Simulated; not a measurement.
# Ag: response to strain

Ag is deformed so: equal xx and yy strain of -1 %. What stress and forces result, by LAPW, PAW and all-electron datasets made for the crystal?

Computed with an electronic-structure code (DFT LDA, scalar-relativistic, unless a step's input says otherwise).

## (1) The structure to begin with

Symmetry: P6_3/mmc, No. 194, hexagonal system. Conventional cell: a = 2.886 Å, b = 2.886 Å, c = 10.000 Å, α = 90.00°, β = 90.00°, γ = 120.00°. Around Ag (site symmetry -6m2) lie 12 Ag at 2.89 to 3.00 Å. Around Ag (site symmetry -3m) lie 12 Ag at 2.89 to 3.00 Å.

Structure file:

```xyz
4
Lattice="2.8862 0.0000 0.0000 -1.4431 2.4995 0.0000 0.0000 0.0000 10.0000" Properties=species:S:1:pos:R:3 pbc="T T T"
Ag    0.0000    1.6663    2.5000
Ag    1.4431    0.8332    7.5000
Ag    0.0000    0.0000    0.0000
Ag    0.0000    0.0000    5.0000
```

Atoms are numbered in the order of the input: Ag1, Ag2, Ag3, Ag4.

## (2) The deformed structure

Space group P6_3/mmc before, P6_3/mmc after.

## (3) All-electron LAPW

input.yaml

```yaml
crystal:
  lattice:
    - [2.8573369195, 0.0, 0.0]
    - [-1.4286684598, 2.4745263596, 0.0]
    - [0.0, 0.0, 10.0]
  atoms:
    - { symbol: Ag, position: [0.3333333333, 0.6666666667, 0.25] }
    - { symbol: Ag, position: [0.6666666667, 0.3333333333, 0.75] }
    - { symbol: Ag, position: [0.0, 0.0, 0.0] }
    - { symbol: Ag, position: [0.0, 0.0, 0.5] }
kpoints:
  mp_grid: { grid: [14, 14, 4] }
  band_path:
    path:
      - [0.0, 0.0, 0.0]
      - [0.5, 0.0, 0.0]
      - [0.3333333333, 0.3333333333, 0.0]
      - [0.0, 0.0, 0.0]
      - [0.0, 0.0, 0.5]
      - [0.5, 0.0, 0.5]
      - [0.3333333333, 0.3333333333, 0.5]
      - [0.0, 0.0, 0.5]
      - [0.5, 0.0, 0.5]
    npoints: 5
scf:
  occupations: { method: fermi_dirac, width: 0.08 }
hamiltonian:
  xc: lda
  pseudopotentials: { kind: all_electron, lapw: { basis_error: 0.0005 } }
output:
  forces: true
  stress: true
  eigenvalues: true
```

The run is started by

```
$ dft run input.yaml --threads 1 --pin off --max-ram 6144MiB --backend cpu --events-out ev --progress --plain --runs-dir out
```

Standard output:

```text
LAPW: plane waves up to 8.336 Å⁻¹, error target 5.0e-4 eV per atom; small_component_spin mean_spin; Ag in spheres of 1.429 Å, 19 of its electrons in bands, Dirac shells []
Engine: dft
Pseudopotentials: kind: all_electron
Pseudopotential: Ag, LAPW, valence charge 19, Koelling and Harmon's equation, gaussian nucleus
Functional definition: SPW92
  exchange = slater_x
  correlation = pw_c
Crystal: 4 atoms, lattice volume = 70.706 Å³
Basis set: ecut = 264.7629385064965 eV, 687 PW (Γ), exchange–correlation at level 2
Bands: 46, of which v1, the nominal top of the filled ones, is band 38 counted from 1 (37 counted from 0)
Symmetry: 24 space group operations
Space group: P63/mmc (ITA 194), of the structure as read, at distance tolerance 4.1e-5 Å
k-points: 72 of 784
Non-local potential: Ag, projectors of the file, none
Initial density: superposition of atomic densities (chi_scale 0.1, normalization cell)
Initial wavefunctions: plane waves of lowest kinetic energy (no species holds an atomic orbital)
Functional: x = slater, c = lda
iter 1 solved again at ethr=2.95e-4 eV; its pass at ethr=1.00e-1 eV (dr2=2.24e-1 eV) is discarded
SCF iter   1: F=—  HF=-578097.036610 eV  |F-HF|=—  |Δ(HF+E_count)|=         —  Δρ=2.24e-2  dr2=2.26e-1  ethr=2.95e-4  ⟨swp⟩=3.0  Hψ=22547  notcnv=0
preconditioner: auto → Kerker (q_TF=auto, 2.761 Å⁻¹)  [metal: Δε(μ)=0.084 eV  Ē_g=10.471 eV  σ=0.080 eV  W_gap=0.25  n_scr=26 (ndim 8)  ℏωp=29.3 eV  f_vac=0.000  D(μ)=1.57/eV (n_scr^D=6)]
iter 2 solved again at ethr=7.42e-6 eV; its pass at ethr=2.95e-4 eV (dr2=5.64e-3 eV) is discarded
SCF iter   2: F=—  HF=-578096.156663 eV  |F-HF|=—  |Δ(HF+E_count)|=   8.80e-1  Δρ=2.78e-3  dr2=5.64e-3  ethr=7.42e-6  ⟨swp⟩=2.0  Hψ=18370  notcnv=0
SCF iter   3: F=—  HF=-578095.896673 eV  |F-HF|=—  |Δ(HF+E_count)|=   2.60e-1  Δρ=5.85e-3  dr2=2.10e-2  ethr=7.42e-6  ⟨swp⟩=3.0  Hψ=11292  notcnv=0
SCF iter   4: F=—  HF=-578095.884865 eV  |F-HF|=—  |Δ(HF+E_count)|=   1.18e-2  Δρ=2.52e-3  dr2=4.95e-3  ethr=7.42e-6  ⟨swp⟩=2.0  Hψ=9549  notcnv=0
SCF iter   5: F=—  HF=-578095.885475 eV  |F-HF|=—  |Δ(HF+E_count)|=   6.10e-4  Δρ=5.55e-4  dr2=2.53e-4  ethr=6.51e-6  ⟨swp⟩=2.0  Hψ=9549  notcnv=0
SCF iter   6: F=—  HF=-578095.885596 eV  |F-HF|=—  |Δ(HF+E_count)|=   1.21e-4  Δρ=3.00e-4  dr2=1.33e-4  ethr=3.33e-7  ⟨swp⟩=2.3  Hψ=9573  notcnv=0
SCF iter   7: F=—  HF=-578095.885350 eV  |F-HF|=—  |Δ(HF+E_count)|=   2.46e-4  Δρ=9.66e-5  dr2=4.33e-6  ethr=1.75e-7  ⟨swp⟩=2.0  Hψ=9550  notcnv=0
SCF iter   8: F=—  HF=-578095.885350 eV  |F-HF|=—  |Δ(HF+E_count)|=   4.69e-7  Δρ=1.65e-5  dr2=2.01e-7  ethr=5.70e-9  ⟨swp⟩=2.0  Hψ=9549  notcnv=0
SCF iter   9: F=-578095.885350 eV  HF=-578095.885350 eV  |F-HF|=1.65e-8  |Δ(HF+E_count)|=   1.51e-7  Δρ=3.60e-6  dr2=9.75e-9  ethr=2.64e-10  ⟨swp⟩=2.2  Hψ=9565  notcnv=0
SCF 1 converged in 9 iterations: F = -578095.885350 eV  dr2 = 9.75e-9
NSCF: frozen V_eff on 41 k-points
SCF converged after 9 iterations
Free energy (F): -578095.885350 eV
Harris-Foulkes:  -578095.885350 eV  (|F-HF|=1.65e-8)
Internal energy: -578095.857314 eV  (E = F + TS)
E sigma→0 (E₀):  -578095.871332 eV
Entropy (-TS):   -0.028037 eV (-7.009 meV/atom)
Fermi energy:    17.502049 eV
--- Per-component energies (eV) ---
  E_band       = -908.274598
  E_kinetic    = 604260.112616
  E_xc         = -15727.986891
  E_electrostatic = -1166627.983039  (all electrons and nuclei)
  E_smearing   = -0.028037  (= −TS)
  E_closure    = 0.000000  (closes the sum)
  E_atoms      = -578080.995476  (free atoms, spherical and without spin; not in F)
  Σ components = -578095.885350   (vs F -578095.885350, Δ=0.00e0)
  Basis errors (estimates in eV, not in F): energy 1.1e-4 per atom: plane waves 1.1e-4 (5.5e-5 summed), levels above the bands 1.6e-46, relativity 2.1e-9, radial functions 7.8e-6, core shells 6.6e-7; eigenvalues (radial functions only) 1.6e-6; not estimated: angular momenta, meshes, grids; target (lapw.basis_error) 5.0e-4; muffin-tin radii Ag 1.429 Å
--- Forces (eV/Å), atoms counted from 1 ---
  atom   1  Ag    -0.00000000     0.00000000     0.00000000
  atom   2  Ag     0.00000000    -0.00000000     0.00000000
  atom   3  Ag     0.00000000    -0.00000000     0.00000000
  atom   4  Ag     0.00000000    -0.00000000     0.00000000
  max |Σ_I F_I| component: 8.67e-19 eV/Å
--- Stress (GPa, compression-positive) ---
       -7.976001      -0.000000       0.000000
       -0.000000      -7.976001       0.000000
        0.000000       0.000000     -12.885040
  P = ⅓ Tr σ = -9.6123 GPa (-96.123 kbar)
--- Band table (eV; the first three rows and the last of 72) ---
  k-point 0: bands = ["-74.0971", "-74.0938", "-74.0890", "-74.0858", "-37.6818", "-37.6273", "-37.6230", "-37.5804", "-37.5804", "-37.5754", "-37.5754", "-37.5705", "-37.5705", "-37.5682", "-37.5655", "-37.5655", "9.9286", "11.1136", "11.1169", "11.2686", "12.6324", "12.9274", "12.9274", "12.9597", "12.9597", "13.0042", "13.0065", "13.0593", "13.0593", "13.1004", "13.1004", "13.8560", "13.8560", "14.1454", "14.1454", "14.2502", "14.2502", "14.5718", "14.5718", "16.7339", "19.9930", "26.9176", "26.9243", "33.0098", "33.3631", "34.2825"]
  k-point 1: bands = ["-74.0967", "-74.0945", "-74.0883", "-74.0862", "-37.6775", "-37.6470", "-37.6033", "-37.5799", "-37.5799", "-37.5766", "-37.5766", "-37.5725", "-37.5693", "-37.5693", "-37.5660", "-37.5660", "10.0325", "10.7445", "11.2799", "11.2808", "12.6222", "12.6803", "12.9392", "12.9392", "12.9676", "12.9676", "13.0494", "13.0494", "13.0842", "13.0842", "13.7489", "13.8859", "13.8859", "14.0646", "14.0646", "14.3388", "14.3388", "14.5405", "14.5405", "16.0323", "20.8848", "24.7284", "29.1260", "32.6185", "33.4260", "33.7806"]
  k-point 2: bands = ["-74.0958", "-74.0958", "-74.0871", "-74.0871", "-37.6653", "-37.6653", "-37.5849", "-37.5849", "-37.5785", "-37.5785", "-37.5785", "-37.5785", "-37.5674", "-37.5674", "-37.5674", "-37.5674", "10.3275", "10.3275", "11.3005", "11.3005", "12.6120", "12.6120", "12.9642", "12.9642", "12.9642", "12.9642", "13.0529", "13.0529", "13.0529", "13.0529", "13.9629", "13.9629", "13.9629", "13.9629", "14.4550", "14.4550", "14.4550", "14.4550", "14.8303", "14.8303", "22.6623", "22.6623", "31.1607", "31.1607", "33.5628", "33.5628"]
  k-point 71: bands = ["-74.0785", "-74.0785", "-74.0736", "-74.0736", "-37.6937", "-37.6937", "-37.6834", "-37.6834", "-37.6705", "-37.6705", "-37.6583", "-37.6583", "-37.6036", "-37.6036", "-37.5964", "-37.5964", "12.0440", "12.0440", "12.2977", "12.2977", "12.4393", "12.4393", "12.6434", "12.6434", "13.0093", "13.0093", "13.0459", "13.0459", "13.5206", "13.5206", "13.8631", "13.8631", "14.4176", "14.4176", "14.5595", "14.5595", "20.6427", "20.6427", "20.9699", "20.9699", "22.6306", "22.6306", "23.8521", "23.8521", "24.6607", "24.6607"]
```

Wall time 88 s (1 thread of Arm Neoverse V1, shared host); peak memory 0.68 GiB.

In short: pressure -9.61 GPa; no gap.

## (4) PAW with frozen cores

input.yaml

```yaml
crystal:
  lattice:
    - [2.8573369195, 0.0, 0.0]
    - [-1.4286684598, 2.4745263596, 0.0]
    - [0.0, 0.0, 10.0]
  atoms:
    - { symbol: Ag, position: [0.3333333333, 0.6666666667, 0.25] }
    - { symbol: Ag, position: [0.6666666667, 0.3333333333, 0.75] }
    - { symbol: Ag, position: [0.0, 0.0, 0.0] }
    - { symbol: Ag, position: [0.0, 0.0, 0.5] }
kpoints:
  mp_grid: { grid: [14, 14, 4] }
scf:
  occupations: { method: fermi_dirac, width: 0.08 }
hamiltonian:
  xc: lda
  pseudopotentials: { kind: paw }
output:
  forces: true
  stress: true
  eigenvalues: true
  efg: { contact_densities: true }
```

The run is started by

```
$ dft run input.yaml --threads 1 --pin off --max-ram 6144MiB --backend cpu --events-out ev --progress --plain --runs-dir out
```

Standard output:

```text
Ag: output.efg is read without spin–orbit coupling, which moves field gradients at and beside such atoms by some per cent and up to a factor of two; PAW files take it under magnetization.noncollinear and magnetization.spin_orbit
[... 1 set-up line as earlier in the session ...]
Pseudopotentials: kind: paw
Pseudopotential: Ag, paw, valence charge 19, recommended cutoff 420 eV (normal)
[... 3 set-up lines as earlier in the session ...]
Crystal: 4 atoms, lattice volume = 70.706 Å³
Basis set: ecut = 420 eV, 1401 PW (Γ)
Bands: 46, of which v1, the nominal top of the filled ones, is band 38 counted from 1 (37 counted from 0)
[... 2 set-up lines as earlier in the session ...]
k-points: 72 of 784
Non-local potential: Ag, projectors of the file, l = 0: 3, l = 1: 2, l = 2: 2, l = 3: 1
PAW form: soft (Blöchl's): semilocal exchange-correlation on the pseudo side does not see the compensation charge
PAW frozen core: Ag, regenerated for the run's functional, and the local potential with it (the file was generated under x = pbe(κ = 0.804, μ = 0.2195149727645171), c = pbe(β = 0.06672455060314922))
PAW one-centre angular grid: Ag, 590 points (default); XC on 64 Gauss nodes
Initial density: superposition of atomic densities (neutral atoms: chi_scale 0, normalization atom), corrected by the library's trained network
Initial wavefunctions: pseudopotential atomic-orbital guess
[... 1 set-up line as earlier in the session ...]
SCF iter   1: F=—  HF=-29832.350106 eV  |F-HF|=—  |Δ(HF+E_count)|=         —  Δρ=1.38e-2  dr2=1.17e-1  ethr=1.77e-3  ⟨swp⟩=5.5  Hψ=10583  notcnv=0  defer=90
preconditioner: auto → Kerker (q_TF=auto, 2.761 Å⁻¹)  [metal: Δε(μ)=0.015 eV  Ē_g=10.904 eV  σ=0.080 eV  W_gap=0.05  n_scr=26 (ndim 8)  ℏωp=29.3 eV  f_vac=0.000  D(μ)=1.44/eV (n_scr^D=6)]
SCF iter   2: F=—  HF=-29832.318905 eV  |F-HF|=—  |Δ(HF+E_count)|=   3.12e-2  Δρ=4.21e-3  dr2=7.67e-3  ethr=1.54e-4  ⟨swp⟩=2.4  Hψ=5828  notcnv=0  defer=144
SCF iter   3: F=—  HF=-29832.316527 eV  |F-HF|=—  |Δ(HF+E_count)|=   2.38e-3  Δρ=1.69e-3  dr2=7.04e-4  ethr=1.01e-5  ⟨swp⟩=2.2  Hψ=4135  notcnv=0  defer=144
SCF iter   4: F=—  HF=-29832.316350 eV  |F-HF|=—  |Δ(HF+E_count)|=   1.77e-4  Δρ=1.66e-4  dr2=1.08e-5  ethr=9.27e-7  ⟨swp⟩=2.9  Hψ=6543  notcnv=0  defer=144
SCF iter   5: F=—  HF=-29832.316370 eV  |F-HF|=—  |Δ(HF+E_count)|=   1.96e-5  Δρ=2.94e-5  dr2=1.10e-6  ethr=1.42e-8  ⟨swp⟩=2.5  Hψ=5775  notcnv=0  defer=144
SCF iter   6: F=—  HF=-29832.316369 eV  |F-HF|=—  |Δ(HF+E_count)|=   1.95e-7  Δρ=1.61e-5  dr2=1.90e-7  ethr=1.44e-9  ⟨swp⟩=2.3  Hψ=4768  notcnv=0  defer=144
SCF iter   7: F=-29832.316369 eV  HF=-29832.316369 eV  |F-HF|=2.47e-8  |Δ(HF+E_count)|=   5.73e-8  Δρ=3.63e-6  dr2=2.85e-8  ethr=1.32e-10  ⟨swp⟩=8.8  Hψ=12846  notcnv=0
SCF 1 converged in 7 iterations: F = -29832.316369 eV  dr2 = 2.85e-8
SCF converged after 7 iterations
Free energy (F): -29832.316369 eV
Harris-Foulkes:  -29832.316369 eV  (|F-HF|=2.47e-8)
Internal energy: -29832.288375 eV  (E = F + TS)
E sigma→0 (E₀):  -29832.302372 eV
Entropy (-TS):   -0.027995 eV (-6.999 meV/atom)
Fermi energy:    16.110400 eV
--- Per-component energies (eV) ---
  E_band       = -1014.647402
  E_kinetic    = 2107.672161
  E_local      = -9031.941924  (includes V_loc(G=0)·N_el)
  E_nonlocal   = 346.291999
  E_hartree    = 4076.589970
  E_xc         = -733.527546
  E_vxc        = -936.846290  (∫ρ·V_xc dr)
  E_paw        = -15081.257820  (= ΣΔE_a)
  E_vpaw       = -1652.996264  (= ΣTr[D̂ρ^β])
  E_aug_tail   = 0.001047  (compensation charges beyond the density's cutoff)
  E_ewald      = -11519.015492
  E_core_change = 2.899230  (= ΣΔE_core)
  E_smearing   = -0.027995  (= −TS)
  E_closure    = 0.000000  (closes the sum)
  Σ components = -29832.316369   (vs F -29832.316369, Δ=0.00e0)
--- Forces (eV/Å), atoms counted from 1 ---
  atom   1  Ag     0.00000000     0.00000000     0.00000000
  atom   2  Ag    -0.00000000    -0.00000000     0.00000000
  atom   3  Ag     0.00000000    -0.00000000     0.00000000
  atom   4  Ag     0.00000000    -0.00000000     0.00000000
  max |Σ_I F_I| component: 1.36e-28 eV/Å
--- Stress (GPa, compression-positive) ---
       -7.971550      -0.000000       0.000000
        0.000000      -7.971550       0.000000
        0.000000       0.000000     -12.885012
  P = ⅓ Tr σ = -9.6094 GPa (-96.094 kbar)
--- PAW observables at the nuclei: V_zz in 10²¹ V/m², potentials from the cell's mean, atoms counted from 1 ---
  atom   1  Ag V_zz =    +0.684526   η = 0.0000   by run symmetry: allowed
            electrostatic potential = -7482.107052 V   contact ρ = 944549.653099 e/Å³
  atom   2  Ag V_zz =    +0.684526   η = 0.0000   by run symmetry: allowed
            electrostatic potential = -7482.107052 V   contact ρ = 944549.653099 e/Å³
  atom   3  Ag V_zz =    +0.553096   η = 0.0000   by run symmetry: allowed
            electrostatic potential = -7482.100998 V   contact ρ = 944549.764404 e/Å³
  atom   4  Ag V_zz =    +0.553096   η = 0.0000   by run symmetry: allowed
            electrostatic potential = -7482.100998 V   contact ρ = 944549.764404 e/Å³
--- Band table (eV; the first three rows and the last of 72) ---
  k-point 0: bands = ["-75.5144", "-75.5112", "-75.5066", "-75.5034", "-39.0913", "-39.0370", "-39.0329", "-38.9922", "-38.9922", "-38.9872", "-38.9872", "-38.9825", "-38.9825", "-38.9781", "-38.9774", "-38.9774", "8.5377", "9.7238", "9.7269", "9.8802", "11.2436", "11.5369", "11.5369", "11.5693", "11.5693", "11.6147", "11.6171", "11.6686", "11.6686", "11.7098", "11.7098", "12.4657", "12.4657", "12.7547", "12.7547", "12.8594", "12.8594", "13.1804", "13.1804", "15.3447", "18.5992", "25.5286", "25.5353", "31.6289", "31.9796", "32.8971"]
  k-point 1: bands = ["-75.5141", "-75.5119", "-75.5059", "-75.5038", "-39.0871", "-39.0566", "-39.0131", "-38.9917", "-38.9917", "-38.9884", "-38.9884", "-38.9825", "-38.9812", "-38.9812", "-38.9779", "-38.9779", "8.6416", "9.3539", "9.8914", "9.8917", "11.2334", "11.2914", "11.5488", "11.5488", "11.5772", "11.5772", "11.6588", "11.6588", "11.6937", "11.6937", "12.3588", "12.4955", "12.4955", "12.6740", "12.6740", "12.9478", "12.9478", "13.1491", "13.1491", "14.6424", "19.4919", "23.3379", "27.7391", "31.2368", "32.0430", "32.3972"]
  k-point 2: bands = ["-75.5131", "-75.5131", "-75.5047", "-75.5047", "-39.0749", "-39.0749", "-38.9948", "-38.9948", "-38.9903", "-38.9903", "-38.9903", "-38.9903", "-38.9793", "-38.9793", "-38.9793", "-38.9793", "8.9367", "8.9367", "9.9119", "9.9119", "11.2232", "11.2232", "11.5737", "11.5737", "11.5737", "11.5737", "11.6624", "11.6624", "11.6624", "11.6624", "12.5724", "12.5724", "12.5724", "12.5724", "13.0638", "13.0638", "13.0638", "13.0638", "13.4400", "13.4400", "21.2706", "21.2706", "29.7761", "29.7761", "32.1795", "32.1795"]
  k-point 71: bands = ["-75.4962", "-75.4962", "-75.4915", "-75.4915", "-39.1051", "-39.1051", "-39.0949", "-39.0949", "-39.0819", "-39.0819", "-39.0699", "-39.0699", "-39.0136", "-39.0136", "-39.0064", "-39.0064", "10.6558", "10.6558", "10.9088", "10.9088", "11.0498", "11.0498", "11.2542", "11.2542", "11.6194", "11.6194", "11.6560", "11.6560", "12.1302", "12.1302", "12.4725", "12.4725", "13.0266", "13.0266", "13.1682", "13.1682", "19.2514", "19.2514", "19.5785", "19.5785", "21.2405", "21.2405", "22.4619", "22.4619", "23.2700", "23.2700"]
```

It took 12 s on 1 thread of Arm Neoverse V1, shared host; peak memory 0.44 GiB.

Result: pressure -9.61 GPa; no gap; Vzz Ag1 0.68 (η = 0.00), Ag3 0.55 (η = 0.00) (10²¹ V/m²).

(Part 1 of 2 ends here.)
